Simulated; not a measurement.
**LiMoN2 (R3m): scan of the energy under strain, by script**

What does a strain cost in LiMoN2 (R3m)? Aim: a scan of the energy under strain, for LiMoN2 (R3m), run from a script.

Computed with an electronic-structure code through its Python package. Level of theory: DFT LDA, plane waves, PAW.

## Step 1: Starting point

Symmetry: R3m, No. 160, trigonal system. The conventional cell has a = 2.891 Å, b = 2.891 Å, c = 15.897 Å, α = 90.00°, β = 90.00°, γ = 120.00°. Li (site symmetry 3m) is surrounded by 6 N at 2.13 to 2.26 Å. Mo (site symmetry 3m) has 6 N at 2.07 Å as nearest neighbours. N (site symmetry 3m) is surrounded by 3 Mo at 2.07 Å and 3 Li at 2.26 Å. N (site symmetry 3m) is surrounded by 3 Mo at 2.07 Å and 3 Li at 2.13 Å.

The script holds or builds the structure itself.

## Step 2: The script

run_strain.py reads:

```python
'''Energy of LiMoN2 under rhombohedral strain, ions carried with the cell.'''

import dft as az
import numpy as np

VECTORS = np.array([
    [1.44569, 0.83467, 5.298994],
    [-1.44569, 0.83467, 5.298994],
    [0.0, -1.66934, 5.298994],
])
SITES = [
    ('Li', (0.413597, 0.413597, 0.413597)),
    ('Mo', (0.585923, 0.585923, 0.585923)),
    ('N', (0.842625, 0.842625, 0.842625)),
    ('N', (0.996554, 0.996554, 0.996554)),
]


def make_crystal(cell):
    crystal = az.Crystal(lattice=az.Lattice.of(cell))
    for symbol, position in SITES:
        crystal = crystal.atom(symbol, position)
    return crystal

# clamped ions: the fractional positions stay as typed
values = np.linspace(-0.01, 0.01, 5)
energies = []
for d in values:
    strain = d / 2 * (np.ones((3, 3)) - np.eye(3))
    cell = VECTORS @ (np.eye(3) + strain)
    calculation = (
        make_crystal(cell).calculation()
        .functional('LDA')
        .basis(420)
        .occupations(az.OccupationsMethod.FERMI_DIRAC)
        .kpoints(14, 14, 14)
        .stress()
    )
    r = calculation.run(threads=1, backend='cpu').report
    energies.append(r['free_energy_ev'] / len(SITES))
    s = r['stress_gpa']
    print(f'd = {d:+.4f}  stress xx yy zz xy (GPa, compression positive): {s[0][0]:8.3f} {s[1][1]:8.3f} {s[2][2]:8.3f} {s[0][1]:8.3f}')
energies = np.array(energies)

for value, e in zip(values, energies):
    print(f'strain {value:7.3f}   E - Emin = {1000 * (e - energies.min()):9.3f} meV/atom')
curvature = 2 * np.polyfit(values, energies, 3)[1]
volume = abs(np.linalg.det(VECTORS)) / len(SITES)
print(f'd2E/dd2 over the volume: {curvature / volume * 160.21766:.1f} GPa')
```

## Step 3: The run

Command:

```bash
$ python run_strain.py
```

What it wrote:

```text
d = -0.0100  stress xx yy zz xy (GPa, compression positive):   -8.849   -8.857   -8.835    1.556
d = -0.0050  stress xx yy zz xy (GPa, compression positive):   -8.898   -8.911   -8.880    0.781
d = +0.0000  stress xx yy zz xy (GPa, compression positive):   -8.922   -8.922   -8.895    0.000
d = +0.0050  stress xx yy zz xy (GPa, compression positive):   -8.921   -8.889   -8.880   -0.787
d = +0.0100  stress xx yy zz xy (GPa, compression positive):   -8.896   -8.811   -8.836   -1.580
strain  -0.010   E - Emin =     0.739 meV/atom
strain  -0.005   E - Emin =     0.185 meV/atom
strain   0.000   E - Emin =     0.000 meV/atom
strain   0.005   E - Emin =     0.189 meV/atom
strain   0.010   E - Emin =     0.751 meV/atom
d2E/dd2 over the volume: 248.7 GPa
```

Run time: 5.8 min. Hardware: 1 thread of Arm Neoverse V1, shared host; peak memory 1.2 GiB.

## Step 4: The runs side by side

One row for each of the 5 runs:

```csv
run,strain,energy from run 3 (meV/atom),pressure (GPa),SCF cycles,CPU time (s)
1,-0.010,0.74,-8.85,7,81
2,-0.005,0.19,-8.90,7,82
3,0.000,0.00,-8.91,7,17
4,0.005,0.19,-8.90,7,83
5,0.010,0.75,-8.85,7,82
```

Energies are free energies F = E - TS of the smeared occupations. 

## Step 5: Summary of results

```
                  quantity          value
curvature under the strain      248.7 GPa
             runs compared              5
           range of energy  0.75 meV/atom
      lowest point, strain          0.000
```

What this shows: Against the unstrained cell the energy per atom changes by +0.74 meV at one end of the scan and +0.75 meV at the other, and its second derivative over the volume is 248.7 GPa. Notes:
- The run is spin-unpolarised.
- The curvature belongs to this strain pattern and to the cell's stress; it equals a single elastic constant only for simple patterns.
- In a metal a curvature from energy changes of a few meV or less hangs on mesh and smearing, in size and even in sign.
- At these settings the cell as given stands under about -9 GPa, so it isn't at this functional's equilibrium volume.
- The structure comes from a database of computed cells and needn't be a stable or known phase.
- The ions keep their fractional positions (clamped ions).
